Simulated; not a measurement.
# SiGeHF (singlet): one geometry, many settings at distance Ge2–Si3 = 2.082 Å

Aim: run SiGeHF (singlet) at one geometry under a spread of methods and options, and see what each costs and gives.

Method: the settings change from run to run; program: unnamed code, Gaussian basis.

50 further runs of the same task are left out: 2 for a mislabelled method, 1 for a known fault of the program, 44 that didn't finish, 3 set aside as unsound or not needed.

### Step 1. What is computed

The geometry derives from a PBE0/def2-TZVP stationary point (not a proven minimum). One bond is set to the value named and the two fragments are kept rigid. No spin-orbit coupling is included. The filled d shell of Ge may be among the frozen orbitals whatever the setting's name suggests; the logs give the count.

4 atoms, charge 0, spin multiplicity 1.

Atoms are counted from 1 here; the program's logs count them from 0.

Bond lengths: F1–Si3 1.604 Å, Ge2–Si3 2.082 Å, Si3–H4 1.490 Å. Angles: F1–Si3–Ge2 127.1°, F1–Si3–H4 107.5°, Ge2–Si3–H4 125.4°.

As a file:

```mol
FGeHSi
  3D, bonds by distance, orders not assigned

  4  3  0  0  0  0  0  0  0  0999 V2000
    0.0000   -0.5966   -2.2531 F   0  0
    0.0000   -0.0362    1.0065 Ge  0  0
    0.0000    0.4321   -1.0221 Si  0  0
    0.0000    1.8102   -1.5893 H   0  0
  1  3  8  0
  2  3  8  0
  3  4  8  0
M  END
```

### Step 2. HF/def2-mTZVP

in.yaml reads:

```yaml
crystal:
  periodic: [false, false, false]
  atoms:
    - {symbol: F, position_ang: [0.000000, -0.596590, -2.253112]}
    - {symbol: Ge, position_ang: [0.000000, -0.036166, 1.006528]}
    - {symbol: Si, position_ang: [0.000000, 0.432136, -1.022121]}
    - {symbol: H, position_ang: [0.000000, 1.810239, -1.589252]}
basis:
  gaussian: {orbitals: def2-mTZVP}
magnetization: {spin_polarized: false}
hamiltonian: {xc: hf}
output: {orbitals: {seedname: orbitals}}
```

On the command line:

```console
> dft run in.yaml --threads 1 --pin off --events-out ev --progress --plain --max-ram 2393MiB
```

The program printed:

```text
Functional definition: HF
  name "HF"
  cite "Fock, Z. Phys. 61, 126 (1930) doi:10.1007/BF01340294"
  parent pbe
  exchange = exact_x
  correlation = 0
703 factors; integrals over basis functions are off by at most 1.1e-3 eV
mean field evaluation 1: about -67055.8628 eV, gradient 2.7e1 eV
mean field evaluation 2: about -67055.8772 eV, gradient 2.7e1 eV
mean field evaluation 4: about -67057.6461 eV, gradient 2.3e0 eV
mean field evaluation 8: about -67057.6883 eV, gradient 3.3e-1 eV
mean field -67057.69117166 eV, -2464.3246972231 hartree, gradient 2.2e-5 eV, S^2 0.000000; 0 other end points of the search recorded, 0 dependent functions left out
reference -67057.69117166 eV, -2464.3246972231 hartree; 28, 28 occupied and 52, 52 virtual orbitals, 703 factors
Total energy: -67057.69117166 eV, -2464.3246972231 hartree
```

It took 0.99 s on 1 thread of Arm Neoverse V1, shared host.

### Step 3. HF/cc-pVDZ

in.yaml, as its differences from that of step 2:

```diff
@@ -8,3 +8,3 @@
 basis:
-  gaussian: {orbitals: def2-mTZVP}
+  gaussian: {orbitals: cc-pVDZ}
 magnetization: {spin_polarized: false}
```

Same command.

The program printed:

```text
Functional definition: HF
  name "HF"
  cite "Fock, Z. Phys. 61, 126 (1930) doi:10.1007/BF01340294"
  parent pbe
  exchange = exact_x
  correlation = 0
685 factors; integrals over basis functions are off by at most 1.1e-3 eV
mean field evaluation 1: about -67054.0787 eV, gradient 2.4e1 eV
mean field evaluation 2: about -67054.0854 eV, gradient 2.4e1 eV
mean field evaluation 4: about -67055.6119 eV, gradient 2.0e0 eV
mean field evaluation 8: about -67055.6510 eV, gradient 4.6e-3 eV
mean field -67055.65102729 eV, -2464.2497233000 hartree, gradient 1.3e-5 eV, S^2 0.000000; 0 other end points of the search recorded, 0 dependent functions left out
reference -67055.65102729 eV, -2464.2497233000 hartree; 28, 28 occupied and 36, 36 virtual orbitals, 685 factors
Total energy: -67055.65102729 eV, -2464.2497233000 hartree
```

It took 1.1 s on 1 thread of Arm Neoverse V1, shared host.

### Step 4. CCSD on RHF/STO-3G

in.yaml, as its differences from that of step 3:

```diff
@@ -8,5 +8,4 @@
 basis:
-  gaussian: {orbitals: cc-pVDZ}
+  gaussian: {orbitals: STO-3G}
 magnetization: {spin_polarized: false}
-hamiltonian: {xc: hf}
-output: {orbitals: {seedname: orbitals}}
+correlation: {method: ccsd, electrons: valence}
```

Same command.

The program printed, shortened:

```text
Functional definition: HF
  name "HF"
  cite "Fock, Z. Phys. 61, 126 (1930) doi:10.1007/BF01340294"
  parent pbe
[...]
354 factors; integrals over basis functions are off by at most 2.8e-5 eV
[...]
mean field -66282.85205070 eV, -2435.8498847324 hartree, gradient 1.7e-6 eV, S^2 0.000000; 1 other end points of the search recorded, 0 dependent functions left out; unrestricted orbitals would lower it
determinant -66282.85205070 eV, -2435.8498847324 hartree, with singles and doubles -66286.11406379 eV, -2435.9697615023 hartree
determinant -66279.62727820 eV, -2435.7313765287 hartree, with singles and doubles -66282.44912122 eV, -2435.8350773472 hartree
15 core orbitals not correlated: weight in the atoms' cores, before any rotation towards them, 0.999 or more for the frozen orbitals, at most 0.000 for the correlated occupied ones
reference -66282.85205070 eV, -2435.8498847324 hartree; 13, 13 occupied and 5, 5 virtual orbitals, 354 factors
second order -2.46067873 eV of doubles, -0.00000000 eV of singles
cycle   1  -3.26192563 eV  change    8.7e-5 eV  update   1.1e-3
[...]
cycle   7  -3.26205034 eV  change    4.9e-6 eV  update   1.0e-5
Total energy: -66286.11410104 eV, -2435.9697628715 hartree
```

Run time: 0.57 s. Hardware: 1 thread of Arm Neoverse V1, shared host.

From the report: correlation -3.2621 eV; T1 0.012; largest double amplitude 0.22.

### Step 5. NEVPT2(12,8)/6-31G

in.yaml, as its differences from that of step 4:

```diff
@@ -8,4 +8,3 @@
 basis:
-  gaussian: {orbitals: STO-3G}
-magnetization: {spin_polarized: false}
-correlation: {method: ccsd, electrons: valence}
+  gaussian: {orbitals: 6-31G}
+correlation: {method: sc_nevpt2, electrons: outside_noble_gas, active_space: {window: {electrons: 12, orbitals: 8}, states: [{multiplicity: 1, weights: [1, 1, 0.5, 1]}, {multiplicity: 3, weights: [1]}], root: 2}}
```

Launched as before.

The program printed, shortened:

```text
Functional definition: HF
  name "HF"
  cite "Fock, Z. Phys. 61, 126 (1930) doi:10.1007/BF01340294"
  parent pbe
[...]
914 factors; integrals over basis functions are off by at most 8.8e-8 eV
[...]
mean field -67044.72041642 eV, -2463.8480307598 hartree, gradient 8.4e-6 eV, S^2 0.000000; 0 other end points of the search recorded, 0 dependent functions left out; unrestricted orbitals would lower it
reference -67044.72041642 eV, -2463.8480307598 hartree; 28, 28 occupied and 25, 25 virtual orbitals, 914 factors
state -67045.33441888 eV, -2463.8705949340 hartree
state -67044.72401065 eV, -2463.8481628452 hartree
state -67042.78556294 eV, -2463.7769262060 hartree
state -67042.54263505 eV, -2463.7679987706 hartree
state -67045.33441888 eV, -2463.8705949340 hartree; corrected -67050.15193403 eV, -2464.0476353504 hartree
[...]
state -67044.58446264 eV, -2463.8430345506 hartree; corrected -67049.54484431 eV, -2464.0253252146 hartree
state -67042.75809024 eV, -2463.7759166028 hartree; corrected -67047.83049395 eV, -2463.9623240009 hartree
state -67042.67962445 eV, -2463.7730330380 hartree; corrected -67047.66657637 eV, -2463.9563001410 hartree
state -67045.12606570 eV, -2463.8629380957 hartree
state -67045.12606570 eV, -2463.8629380957 hartree; corrected -67050.05658933 eV, -2464.0441314971 hartree
state -67045.33441888 eV, -2463.8705949340 hartree; corrected -67050.15193403 eV, -2464.0476353504 hartree
state -67044.72401065 eV, -2463.8481628452 hartree; corrected -67049.29509771 eV, -2464.0161471964 hartree
state -67042.78556294 eV, -2463.7769262060 hartree; corrected -67047.49839893 eV, -2463.9501197342 hartree
state -67042.54263505 eV, -2463.7679987706 hartree; corrected -67047.58239668 eV, -2463.9532065943 hartree
state -67045.36567544 eV, -2463.8717435915 hartree; corrected -67049.91286827 eV, -2464.0388498458 hartree
[...]
Total energy: -67047.49839893 eV, -2463.9501197342 hartree
```

Run time: 18 s. Hardware: 1 thread of Arm Neoverse V1, shared host.

From the report: 400 determinants; active occupations (of the averaged states) 2.00, 2.00, 2.00, 1.98, 1.77, 1.34, 0.90, 0.02.

### Step 6. HF/STO-3G

in.yaml reads:

```yaml
crystal:
  periodic: [false, false, false]
  atoms:
    - {symbol: F, position_ang: [0.000000, -0.596590, -2.253112]}
    - {symbol: Ge, position_ang: [0.000000, -0.036166, 1.006528]}
    - {symbol: Si, position_ang: [0.000000, 0.432136, -1.022121]}
    - {symbol: H, position_ang: [0.000000, 1.810239, -1.589252]}
basis:
  gaussian: {orbitals: STO-3G}
magnetization: {spin_polarized: false}
hamiltonian: {xc: hf}
output: {orbitals: {seedname: orbitals}}
```

Launched as before.

The program printed:

```text
Functional definition: HF
  name "HF"
  cite "Fock, Z. Phys. 61, 126 (1930) doi:10.1007/BF01340294"
  parent pbe
  exchange = exact_x
  correlation = 0
354 factors; integrals over basis functions are off by at most 2.8e-5 eV
mean field evaluation 1: about -66281.2917 eV, gradient 1.8e1 eV
mean field evaluation 2: about -66281.3187 eV, gradient 1.8e1 eV
mean field evaluation 4: about -66282.8328 eV, gradient 1.4e0 eV
mean field evaluation 8: about -66282.8520 eV, gradient 1.4e-2 eV
mean field -66282.85205070 eV, -2435.8498847324 hartree, gradient 1.8e-5 eV, S^2 0.000000; 0 other end points of the search recorded, 0 dependent functions left out
reference -66282.85205070 eV, -2435.8498847324 hartree; 28, 28 occupied and 5, 5 virtual orbitals, 354 factors
Total energy: -66282.85205070 eV, -2435.8498847324 hartree
```

Wall time 0.33 s (1 thread of Arm Neoverse V1, shared host).

### Step 7. MP2 on UHF/cc-pVDZ

in.yaml, as its differences from that of step 6:

```diff
@@ -8,5 +8,5 @@
 basis:
-  gaussian: {orbitals: STO-3G}
-magnetization: {spin_polarized: false}
-hamiltonian: {xc: hf}
-output: {orbitals: {seedname: orbitals}}
+  gaussian: {orbitals: cc-pVDZ}
+magnetization: {spin_polarized: true, initial_magnetization: 0}
+hamiltonian: {pseudopotentials: {relativity: scalar}}
+correlation: {method: mp2, electrons: outside_noble_gas}
```

Same command.

The program printed, shortened:

```text
Functional definition: HF
  name "HF"
  cite "Fock, Z. Phys. 61, 126 (1930) doi:10.1007/BF01340294"
  parent pbe
[...]
685 factors; integrals over basis functions are off by at most 1.1e-3 eV
[...]
mean field -67538.60808151 eV, -2481.9980676825 hartree, gradient 8.0e-6 eV, S^2 0.711282; 18 other end points of the search recorded, 0 dependent functions left out
20 core orbitals not correlated: weight in the atoms' cores, before any rotation towards them, 0.999 or more for the frozen orbitals, at most 0.001 for the correlated occupied ones
reference -67538.60808151 eV, -2481.9980676825 hartree; 8, 8 occupied and 36, 36 virtual orbitals, 685 factors
second order -9.00334813 eV of doubles, -0.00000000 eV of singles
Total energy: -67547.61142964 eV, -2482.3289346237 hartree
Relativity: scalar
```

Wall time 17 s (1 thread of Arm Neoverse V1, shared host).

From the report: ⟨S²⟩ of the determinant 0.711 (pure singlet: 0.00). The determinant is far from a pure spin state, so its energy mixes those of several spin states (harmless only where they are near-degenerate, as at dissociation).

### Step 8. The runs in one table

```tsv
level	correlated	functions	energy (eV)	time
HF/def2-mTZVP		80	-67057.6912	0.99 s
HF/cc-pVDZ		64	-67055.6510	1.1 s
CCSD on RHF/STO-3G	valence	33	-66286.1141	0.57 s
NEVPT2(12,8)/6-31G (excited root 2 of an average)	outside noble gas	53	-67047.4984	18 s
HF/STO-3G		33	-66282.8521	0.33 s
MP2 on UHF/cc-pVDZ (relativity set)	outside noble gas	64	-67547.6114	17 s
```

### Step 9. Outcome

```
quantity                                                    value
    runs                                                        6
quickest                                        HF/STO-3G, 0.33 s
 slowest  NEVPT2(12,8)/6-31G (excited root 2 of an average), 18 s
```

Total energies in different bases, with other cores or another treatment of relativity can't be set against each other. NEVPT2(12,8)/6-31G (excited root 2 of an average) took 55 times as long as HF/STO-3G; the jobs differ in more than the method.
